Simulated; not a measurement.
# BAsH4: single points with varied inputs

Aim: run BAsH4 under a spread of inputs, and see what each costs and gives.

Method: the settings change from run to run; program: unnamed code, Gaussian basis.

### 1 The geometry

The structure was relaxed beforehand with PBE0-D4 in a triple-zeta def2 set.

SMILES `B[AsH2]`, 6 atoms, charge 0, spin multiplicity 1.

Atoms are counted from 1 here; the program's logs count them from 0.

Bond lengths: B1–As2 1.979 Å, B1–H3 1.193 Å, B1–H4 1.193 Å, As2–H5 1.512 Å, As2–H6 1.512 Å. Angles: As2–B1–H3 119.5°, As2–B1–H4 119.5°, H3–B1–H4 120.5°, B1–As2–H5 100.6°, B1–As2–H6 100.6°, H5–As2–H6 97.8°.

### 2 PBE0/ANO-RCC-VTZP

Set apart from the defaults: finite nuclei, D3(BJ) dispersion.

Input file in.yaml:

```yaml
crystal:
  periodic: [false, false, false]
  atoms:
    - {symbol: B, position_ang: [-0.022385, -0.933143, 0.127560]}
    - {symbol: As, position_ang: [0.438729, 0.981992, 0.319335]}
    - {symbol: H, position_ang: [-0.893556, -1.396678, 0.797859]}
    - {symbol: H, position_ang: [0.675987, -1.641512, -0.530917]}
    - {symbol: H, position_ang: [0.785042, 1.327978, -1.110934]}
    - {symbol: H, position_ang: [-0.941717, 1.597363, 0.350896]}
basis:
  gaussian: {orbitals: ANO-RCC-VTZP, nuclear_model: gaussian}
hamiltonian: {xc: {name: PBE0}, dispersion: d3bj}
```

Started as:

```console
> dft run in.yaml --threads 2 --pin off --events-out ev --progress --plain --max-ram 4352MiB
```

Output:

```text
Functional definition: PBE0
  name "PBE0"
  cite "Adamo & Barone, J. Chem. Phys. 110, 6158 (1999) doi:10.1063/1.478522"
  cite "Perdew, Burke & Ernzerhof, Phys. Rev. Lett. 77, 3865 (1996) doi:10.1103/PhysRevLett.77.3865"
  parent pbe
  parameter a = 0.25
  parameter kappa = 0.804
  parameter beta = 0.06672455060314922
  exchange = (1 - a)*pbe_x(kappa = kappa, mu = beta*pi^2/3) + a*exact_x
  correlation = pbe_c(beta = beta)
1008 factors; their error is unknown
mean field evaluation 1: about -62249.9921 eV, gradient 1.9e1 eV
mean field evaluation 2: about -62250.0041 eV, gradient 1.8e1 eV
mean field evaluation 4: about -62251.1934 eV, gradient 7.0e-1 eV
mean field evaluation 8: about -62251.3907 eV, gradient 1.3e-1 eV
mean field -62251.39076502 eV, -2287.6964151065 hartree, gradient 5.4e-5 eV, S^2 0.000000; 0 other end points of the search recorded, 0 dependent functions left out
reference -62251.39079978 eV, -2287.6964163839 hartree; 21, 21 occupied and 108, 108 virtual orbitals, 1008 factors
Total energy: -62251.46744656 eV, -2287.6992331009 hartree
Relativity: scalar
```

Run time: 2.7 s. Hardware: 2 threads of Arm Neoverse V2, shared host.

### 3 r2SCAN0/x2c-TZVPPall

in.yaml, as its differences from that of step 2:

```diff
@@ -10,3 +10,4 @@
 basis:
-  gaussian: {orbitals: ANO-RCC-VTZP, nuclear_model: gaussian}
-hamiltonian: {xc: {name: PBE0}, dispersion: d3bj}
+  gaussian: {orbitals: x2c-TZVPPall}
+hamiltonian: {xc: {name: r2SCAN0}}
+output: {forces: true}
```

Launched as before.

Output (excerpt; [...] marks lines left out):

```text
Functional definition: r2SCAN0
  name "r2SCAN0"
  cite "Bursch, Neugebauer, Ehlert & Grimme, J. Chem. Phys. 156, 134105 (2022) doi:10.1063/5.0086040"
  cite "Furness, Kaplan, Ning, Perdew & Sun, J. Phys. Chem. Lett. 11, 8208 (2020) doi:10.1021/acs.jpclett.0c02405"
  cite "Furness, Kaplan, Ning, Perdew & Sun, J. Phys. Chem. Lett. 11, 9248 (2020) doi:10.1021/acs.jpclett.0c03077"
  parent r2scan
[...]
819 factors; their error is unknown
[...]
mean field -62258.05642798 eV, -2287.9413737020 hartree, gradient 1.9e-5 eV, S^2 0.000000; 0 other end points of the search recorded, 0 dependent functions left out
[...]
reference -62258.05643679 eV, -2287.9413740258 hartree; 21, 21 occupied and 114, 114 virtual orbitals, 819 factors
Total energy: -62258.05643679 eV, -2287.9413740258 hartree
Relativity: scalar
Atom 0 at    -0.022385    -0.933143     0.127560 Å, force    -0.028224    -0.070295    -0.020368 eV/Å
Atom 1 at     0.438729     0.981992     0.319335 Å, force    -0.082779     0.077274    -0.112027 eV/Å
Atom 2 at    -0.893556    -1.396678     0.797859 Å, force     0.106190     0.061682    -0.078111 eV/Å
Atom 3 at     0.675987    -1.641512    -0.530917 Å, force    -0.080687     0.090804     0.080116 eV/Å
Atom 4 at     0.785042     1.327978    -1.110934 Å, force    -0.077008    -0.061043     0.166574 eV/Å
Atom 5 at    -0.941717     1.597363     0.350896 Å, force     0.162508    -0.098422    -0.036184 eV/Å
Dipole moment:    -0.058964     0.007195    -0.070974 e Å
```

Wall time 3.3 s (2 threads of Arm Neoverse V2, shared host).

Largest force 0.193 eV/Å, dipole 0.44 D.

### 4 SPW92/ANO-RCC-VTZP

This run has multiplicity 3, density fitting with cc-pVTZ-jkfit, a point charge of -1.00 e beside it, high accuracy.

in.yaml, as its differences from that of step 3:

```diff
@@ -10,4 +10,5 @@
 basis:
-  gaussian: {orbitals: x2c-TZVPPall}
-hamiltonian: {xc: {name: r2SCAN0}}
-output: {forces: true}
+  gaussian: {orbitals: ANO-RCC-VTZP, fitting: {mean_field: cc-pVTZ-jkfit}, point_charges: [{charge: -1.00, position_ang: [3.437, -0.224, 0.372]}]}
+magnetization: {spin_polarized: true, initial_magnetization: 2}
+hamiltonian: {xc: {name: SPW92}}
+accuracy: high
```

Same command.

Output:

```text
Functional definition: SPW92
  name "SPW92"
  cite "Dirac, Proc. Camb. Phil. Soc. 26, 376 (1930) doi:10.1017/S0305004100016108"
  cite "Slater, Phys. Rev. 81, 385 (1951) doi:10.1103/PhysRev.81.385"
  cite "Perdew & Wang, Phys. Rev. B 45, 13244 (1992) doi:10.1103/PhysRevB.45.13244"
  exchange = slater_x
  correlation = pw_c
406 factors; integrals over basis functions are off by at most 4.5e-1 eV
mean field evaluation 1: about -62148.4137 eV, gradient 3.1e1 eV
mean field evaluation 2: about -62120.3385 eV, gradient 5.9e1 eV
mean field evaluation 4: about -62154.5218 eV, gradient 4.7e0 eV
mean field evaluation 8: about -62154.7269 eV, gradient 2.3e-1 eV
mean field evaluation 16: about -62154.7273 eV, gradient 2.7e-5 eV
mean field evaluation 32: about -62154.4825 eV, gradient 1.3e0 eV
mean field -62154.72728807 eV, -2284.1440978493 hartree, gradient 4.1e-8 eV, S^2 2.003180; 5 other end points of the search recorded, 0 dependent functions left out
reference -62154.72729431 eV, -2284.1440980785 hartree; 22, 20 occupied and 107, 109 virtual orbitals, 406 factors
Total energy: -62154.72729431 eV, -2284.1440980785 hartree
Relativity: scalar
```

It took 4.4 s on 2 threads of Arm Neoverse V2, shared host.

⟨S²⟩ 2.003.

### 5 r2SCANh/aug-cc-pVDZ

This run has charge -1, multiplicity 2, atoms shaken by 0.15 Å, D3(BJ) with three-body dispersion.

Input file in.yaml:

```yaml
crystal:
  periodic: [false, false, false]
  atoms:
    - {symbol: B, position_ang: [-0.151556, -0.779003, 0.063046]}
    - {symbol: As, position_ang: [0.568562, 0.863664, 0.421714]}
    - {symbol: H, position_ang: [-1.007912, -1.550170, 0.693227]}
    - {symbol: H, position_ang: [0.818150, -1.855601, -0.363913]}
    - {symbol: H, position_ang: [0.402857, 1.320575, -1.036126]}
    - {symbol: H, position_ang: [-0.922220, 1.709945, 0.498034]}
basis:
  gaussian: {orbitals: aug-cc-pVDZ}
total_charge: -1
magnetization: {spin_polarized: true, initial_magnetization: 1}
hamiltonian: {xc: {name: r2SCANh}, dispersion: d3bjatm}
output: {forces: true}
```

Same command.

Output (excerpt; [...] marks lines left out):

```text
Functional definition: r2SCANh
  name "r2SCANh"
  cite "Bursch, Neugebauer, Ehlert & Grimme, J. Chem. Phys. 156, 134105 (2022) doi:10.1063/5.0086040"
  cite "Furness, Kaplan, Ning, Perdew & Sun, J. Phys. Chem. Lett. 11, 8208 (2020) doi:10.1021/acs.jpclett.0c02405"
  cite "Furness, Kaplan, Ning, Perdew & Sun, J. Phys. Chem. Lett. 11, 9248 (2020) doi:10.1021/acs.jpclett.0c03077"
  parent r2scan
[...]
991 factors; integrals over basis functions are off by at most 8.9e-4 eV
[...]
mean field -61578.96106287 eV, -2262.9850793416 hartree, gradient 4.7e-5 eV, S^2 0.760087; 1 other end points of the search recorded, 0 dependent functions left out
[...]
reference -61578.96111198 eV, -2262.9850811465 hartree; 22, 21 occupied and 73, 74 virtual orbitals, 991 factors
Total energy: -61578.98987189 eV, -2262.9861380534 hartree
Atom 0 at    -0.151556    -0.779003     0.063046 Å, force    -0.865239    -7.623954    -0.493121 eV/Å
Atom 1 at     0.568562     0.863664     0.421714 Å, force    -0.760254     4.393718     0.374375 eV/Å
Atom 2 at    -1.007912    -1.550170     0.693227 Å, force     0.758259     1.448021    -0.524353 eV/Å
Atom 3 at     0.818150    -1.855601    -0.363913 Å, force    -1.326436     2.169513     0.532984 eV/Å
Atom 4 at     0.402857     1.320575    -1.036126 Å, force     0.644813     0.360034    -0.312536 eV/Å
Atom 5 at    -0.922220     1.709945     0.498034 Å, force     1.548857    -0.747332     0.422650 eV/Å
Dipole moment:     0.339154     0.951327     0.214024 e Å
```

Wall time 8 s (2 threads of Arm Neoverse V2, shared host).

Largest force 7.689 eV/Å, ⟨S²⟩ 0.760.

### 6 SPW92/cc-pVTZ-DK

Options: high accuracy.

Input file in.yaml:

```yaml
crystal:
  periodic: [false, false, false]
  atoms:
    - {symbol: B, position_ang: [-0.022385, -0.933143, 0.127560]}
    - {symbol: As, position_ang: [0.438729, 0.981992, 0.319335]}
    - {symbol: H, position_ang: [-0.893556, -1.396678, 0.797859]}
    - {symbol: H, position_ang: [0.675987, -1.641512, -0.530917]}
    - {symbol: H, position_ang: [0.785042, 1.327978, -1.110934]}
    - {symbol: H, position_ang: [-0.941717, 1.597363, 0.350896]}
basis:
  gaussian: {orbitals: cc-pVTZ-DK}
hamiltonian: {xc: {name: SPW92}}
accuracy: high
```

Same command.

Output:

```text
Functional definition: SPW92
  name "SPW92"
  cite "Dirac, Proc. Camb. Phil. Soc. 26, 376 (1930) doi:10.1017/S0305004100016108"
  cite "Slater, Phys. Rev. 81, 385 (1951) doi:10.1103/PhysRev.81.385"
  cite "Perdew & Wang, Phys. Rev. B 45, 13244 (1992) doi:10.1103/PhysRevB.45.13244"
  exchange = slater_x
  correlation = pw_c
2153 factors; integrals over basis functions are off by at most 4.3e-9 eV
mean field evaluation 1: about -62154.2806 eV, gradient 3.4e1 eV
mean field evaluation 2: about -62150.7414 eV, gradient 4.4e1 eV
mean field evaluation 4: about -62157.5908 eV, gradient 2.8e0 eV
mean field evaluation 8: about -62157.6088 eV, gradient 4.2e-2 eV
mean field evaluation 16: about -62157.6088 eV, gradient 7.2e-6 eV
mean field -62157.60875657 eV, -2284.2499898637 hartree, gradient 1.9e-8 eV, S^2 0.000000; 0 other end points of the search recorded, 0 dependent functions left out
reference -62157.60875983 eV, -2284.2499899834 hartree; 21, 21 occupied and 108, 108 virtual orbitals, 2153 factors
Total energy: -62157.60875983 eV, -2284.2499899834 hartree
Relativity: scalar
```

It took 3.6 s on 2 threads of Arm Neoverse V2, shared host; peak memory 0.32 GiB.

### 7 wB97M-V/cc-pVTZ-DK

This run has atoms shaken by 0.08 Å, high accuracy.

Input file in.yaml:

```yaml
crystal:
  periodic: [false, false, false]
  atoms:
    - {symbol: B, position_ang: [0.114875, -0.877083, 0.105040]}
    - {symbol: As, position_ang: [0.412599, 0.895485, 0.397331]}
    - {symbol: H, position_ang: [-0.970620, -1.474177, 0.711181]}
    - {symbol: H, position_ang: [0.725444, -1.566013, -0.596426]}
    - {symbol: H, position_ang: [0.698330, 1.246197, -1.133748]}
    - {symbol: H, position_ang: [-0.978235, 1.707774, 0.408926]}
basis:
  gaussian: {orbitals: cc-pVTZ-DK}
hamiltonian: {xc: {name: wB97M-V}}
accuracy: high
output: {forces: true}
```

The command is unchanged.

Output (excerpt; [...] marks lines left out):

```text
Functional definition: wB97M-V
  name "wB97M-V"
  cite "Mardirossian & Head-Gordon, J. Chem. Phys. 144, 214110 (2016) doi:10.1063/1.4952647"
  cite "Becke, J. Chem. Phys. 107, 8554 (1997) doi:10.1063/1.475007"
  cite "Vydrov & Van Voorhis, J. Chem. Phys. 133, 244103 (2010) doi:10.1063/1.3521275"
  # Of w^i u^j: cxij and so on, Table III.
[...]
  gx(w, u) = 1 - cx + cx01*u + cx10*w
  gss(w, u) = css00 + css04*u^4 + css10*w + css20*w^2 + css43*w^4*u^3
  gos(w, u) = cos00 + cos10*w + (cos20 + cos21*u)*w^2 + (cos60 + cos61*u)*w^6
[...]
      + integral(e_c_pw_mod_opposite_spin*gos(b97_w_opposite, b97_u_opposite)) + vv10(b, c)
2154 factors; integrals over basis functions are off by at most 4.8e-9 eV
355 factors; integrals over basis functions are off by at most 2.6e-9 eV
[...]
mean field -62253.18926352 eV, -2287.7625087070 hartree, gradient 8.0e-8 eV, S^2 0.000000; 0 other end points of the search recorded, 0 dependent functions left out
[...]
reference -62253.18926784 eV, -2287.7625088659 hartree; 21, 21 occupied and 108, 108 virtual orbitals, 2154 factors
Total energy: -62253.18926784 eV, -2287.7625088659 hartree
Relativity: scalar
Atom 0 at     0.114875    -0.877083     0.105040 Å, force    -4.257881    -3.955290     0.886420 eV/Å
Atom 1 at     0.412599     0.895485     0.397331 Å, force    -0.042608     4.498157    -1.206713 eV/Å
Atom 2 at    -0.970620    -1.474177     0.711181 Å, force     2.361078     1.134116    -1.040714 eV/Å
Atom 3 at     0.725444    -1.566013    -0.596426 Å, force     0.710945    -0.258714    -0.207512 eV/Å
Atom 4 at     0.698330     1.246197    -1.133748 Å, force     0.002683    -0.179788     1.407643 eV/Å
Atom 5 at    -0.978235     1.707774     0.408926 Å, force     1.225783    -1.238481     0.160876 eV/Å
Dipole moment:     0.003119     0.068071    -0.041514 e Å
```

Run time: 38 s. Hardware: 2 threads of Arm Neoverse V2, shared host; peak memory 0.65 GiB.

Largest force 5.879 eV/Å, dipole 0.38 D.

### 8 BHLYP/STO-3G

Options: finite nuclei.

Input file in.yaml:

```yaml
crystal:
  periodic: [false, false, false]
  atoms:
    - {symbol: B, position_ang: [-0.022385, -0.933143, 0.127560]}
    - {symbol: As, position_ang: [0.438729, 0.981992, 0.319335]}
    - {symbol: H, position_ang: [-0.893556, -1.396678, 0.797859]}
    - {symbol: H, position_ang: [0.675987, -1.641512, -0.530917]}
    - {symbol: H, position_ang: [0.785042, 1.327978, -1.110934]}
    - {symbol: H, position_ang: [-0.941717, 1.597363, 0.350896]}
basis:
  gaussian: {orbitals: STO-3G, nuclear_model: gaussian}
hamiltonian: {xc: {name: BHLYP}}
```

Launched as before.

Output:

```text
Functional definition: BHLYP
  name "BHLYP"
  cite "Becke, J. Chem. Phys. 98, 1372 (1993) doi:10.1063/1.464304"
  cite "Becke, Phys. Rev. A 38, 3098 (1988) doi:10.1103/PhysRevA.38.3098"
  cite "Lee, Yang & Parr, Phys. Rev. B 37, 785 (1988) doi:10.1103/PhysRevB.37.785"
  parameter a = 0.5
  exchange = (1 - a)*b88_x + a*exact_x
  correlation = lyp_c
297 factors; integrals over basis functions are off by at most 4.0e-5 eV
mean field evaluation 1: about -60887.1662 eV, gradient 8.2e0 eV
mean field evaluation 2: about -60887.4273 eV, gradient 3.7e0 eV
mean field evaluation 4: about -60887.4828 eV, gradient 4.5e-2 eV
mean field evaluation 8: about -60887.4598 eV, gradient 3.4e-4 eV
mean field -60887.45975197 eV, -2237.5728748822 hartree, gradient 5.9e-5 eV, S^2 0.000000; 0 other end points of the search recorded, 0 dependent functions left out
reference -60887.45984884 eV, -2237.5728784422 hartree; 21, 21 occupied and 6, 6 virtual orbitals, 297 factors
Total energy: -60887.45984884 eV, -2237.5728784422 hartree
```

Run time: 0.3 s. Hardware: 2 threads of Arm Neoverse V2, shared host.

### 9 r2SCAN0/def2-TZVP

This run has charge -1, multiplicity 2, restricted open-shell orbitals, D3(BJ) dispersion, the search for lower states set to off.

in.yaml, as its differences from that of step 8:

```diff
@@ -10,3 +10,6 @@
 basis:
-  gaussian: {orbitals: STO-3G, nuclear_model: gaussian}
-hamiltonian: {xc: {name: BHLYP}}
+  gaussian: {orbitals: def2-TZVP}
+total_charge: -1
+magnetization: {spin_polarized: false, initial_magnetization: 1}
+hamiltonian: {xc: {name: r2SCAN0}, dispersion: d3bj}
+scf: {lower_state_search: off}
```

Same command.

Output (excerpt; [...] marks lines left out):

```text
Warning: the engine holds no damping parameters fitted to this dispersion correction and functional, so the run takes those fitted to r2scan0 beside the three-body term, which d3bj leaves out (hamiltonian.dispersion, under Limitations)
Functional definition: r2SCAN0
  name "r2SCAN0"
  cite "Bursch, Neugebauer, Ehlert & Grimme, J. Chem. Phys. 156, 134105 (2022) doi:10.1063/5.0086040"
  cite "Furness, Kaplan, Ning, Perdew & Sun, J. Phys. Chem. Lett. 11, 8208 (2020) doi:10.1021/acs.jpclett.0c02405"
  cite "Furness, Kaplan, Ning, Perdew & Sun, J. Phys. Chem. Lett. 11, 9248 (2020) doi:10.1021/acs.jpclett.0c03077"
  parent r2scan
[...]
768 factors; their error is unknown
[...]
mean field -61581.05634646 eV, -2263.0620795932 hartree, gradient 9.1e-6 eV, S^2 0.750000; 0 other end points of the search recorded, 0 dependent functions left out
reference -61581.05635759 eV, -2263.0620800022 hartree; 22, 21 occupied and 81, 82 virtual orbitals, 768 factors
Total energy: -61581.08313162 eV, -2263.0630639298 hartree
Checks for a lower state left out: stability, starts, cluster_reference, orbital_swaps, neighbouring_geometries, increment
```

Wall time 2.4 s (2 threads of Arm Neoverse V2, shared host).

### 10 CCSD(T)/def2-mTZVPP

Set apart from the defaults: density fitting with cc-pVTZ-jkfit, 4 DIIS vectors.

in.yaml, as its differences from that of step 9:

```diff
@@ -10,6 +10,4 @@
 basis:
-  gaussian: {orbitals: def2-TZVP}
-total_charge: -1
-magnetization: {spin_polarized: false, initial_magnetization: 1}
-hamiltonian: {xc: {name: r2SCAN0}, dispersion: d3bj}
-scf: {lower_state_search: off}
+  gaussian: {orbitals: def2-mTZVPP, fitting: {mean_field: cc-pVTZ-jkfit}}
+hamiltonian: {xc: {name: HF}}
+correlation: {method: ccsd_t, diis_vectors: 4}
```

Same command.

Output (excerpt; [...] marks lines left out):

```text
Functional definition: HF
  name "HF"
  cite "Fock, Z. Phys. 61, 126 (1930) doi:10.1007/BF01340294"
  parent pbe
[...]
406 factors; integrals over basis functions are off by at most 2.5e-1 eV
[...]
mean field -61529.96169163 eV, -2261.1843856616 hartree, gradient 9.0e-7 eV, S^2 0.000000; 0 other end points of the search recorded, 0 dependent functions left out
10 core orbitals not correlated: weight in the atoms' cores, before any rotation towards them, 1.000 or more for the frozen orbitals, at most 0.000 for the correlated occupied ones
reference -61529.96169163 eV, -2261.1843856616 hartree; 11, 11 occupied and 54, 54 virtual orbitals, 406 factors
second order -8.62015491 eV of doubles, -0.00000000 eV of singles
cycle   1  -9.00315355 eV  change   -3.8e-1 eV  update   7.7e-2
[...]
cycle  10  -9.37671119 eV  change    1.7e-5 eV  update   2.2e-5
perturbative correction -0.27854864 eV, -0.0102364736 hartree
Total energy: -61539.61695146 eV, -2261.5392099157 hartree
```

It took 1.2 s on 2 threads of Arm Neoverse V2, shared host.

T1 0.014.

### 11 All runs side by side

| level | charge | multiplicity | geometry | functions | energy (eV) | time |
| --- | --- | --- | --- | --- | --- | --- |
| PBE0/ANO-RCC-VTZP | 0 | 1 | relaxed | 129 | -62251.467 | 2.7 s |
| r2SCAN0/x2c-TZVPPall | 0 | 1 | relaxed | 135 | -62258.056 | 3.3 s |
| SPW92/ANO-RCC-VTZP | 0 | 3 | relaxed, point charge | 129 | -62154.727 | 4.4 s |
| r2SCANh/aug-cc-pVDZ | -1 | 2 | shaken | 95 | -61578.990 | 8 s |
| SPW92/cc-pVTZ-DK | 0 | 1 | relaxed | 129 | -62157.609 | 3.6 s |
| wB97M-V/cc-pVTZ-DK | 0 | 1 | shaken | 129 | -62253.189 | 38 s |
| BHLYP/STO-3G | 0 | 1 | relaxed | 27 | -60887.460 | 0.3 s |
| r2SCAN0/def2-TZVP | -1 | 2 | relaxed | 103 | -61581.083 | 2.4 s |
| CCSD(T)/def2-mTZVPP | 0 | 1 | relaxed | 75 | -61539.617 | 1.2 s |

### 12 Outcome

| quantity | value |
| --- | --- |
| runs | 9 |
| quickest | BHLYP/STO-3G, 0.3 s |
| slowest | wB97M-V/cc-pVTZ-DK, 38 s |
| spread of total energies, same state and geometry | 1370.6 eV |

In words: Run time spans a factor of 127, from BHLYP/STO-3G to wB97M-V/cc-pVTZ-DK. The jobs differ in tasks and options as well as level. The totals spread over 1371 eV; they can't be compared across methods or bases. Some of these runs are scalar-relativistic and others not, which shifts the totals of all-electron atoms past neon by eV; core potentials, where a basis has them, take the core out of the total altogether. At the PBE0-D4/def2-TZVP geometry and in the same state, runs without warnings or point charges leave forces up to 0.19 eV/Å (r2SCAN0/x2c-TZVPPall), against 5.9 eV/Å where the atoms were moved.
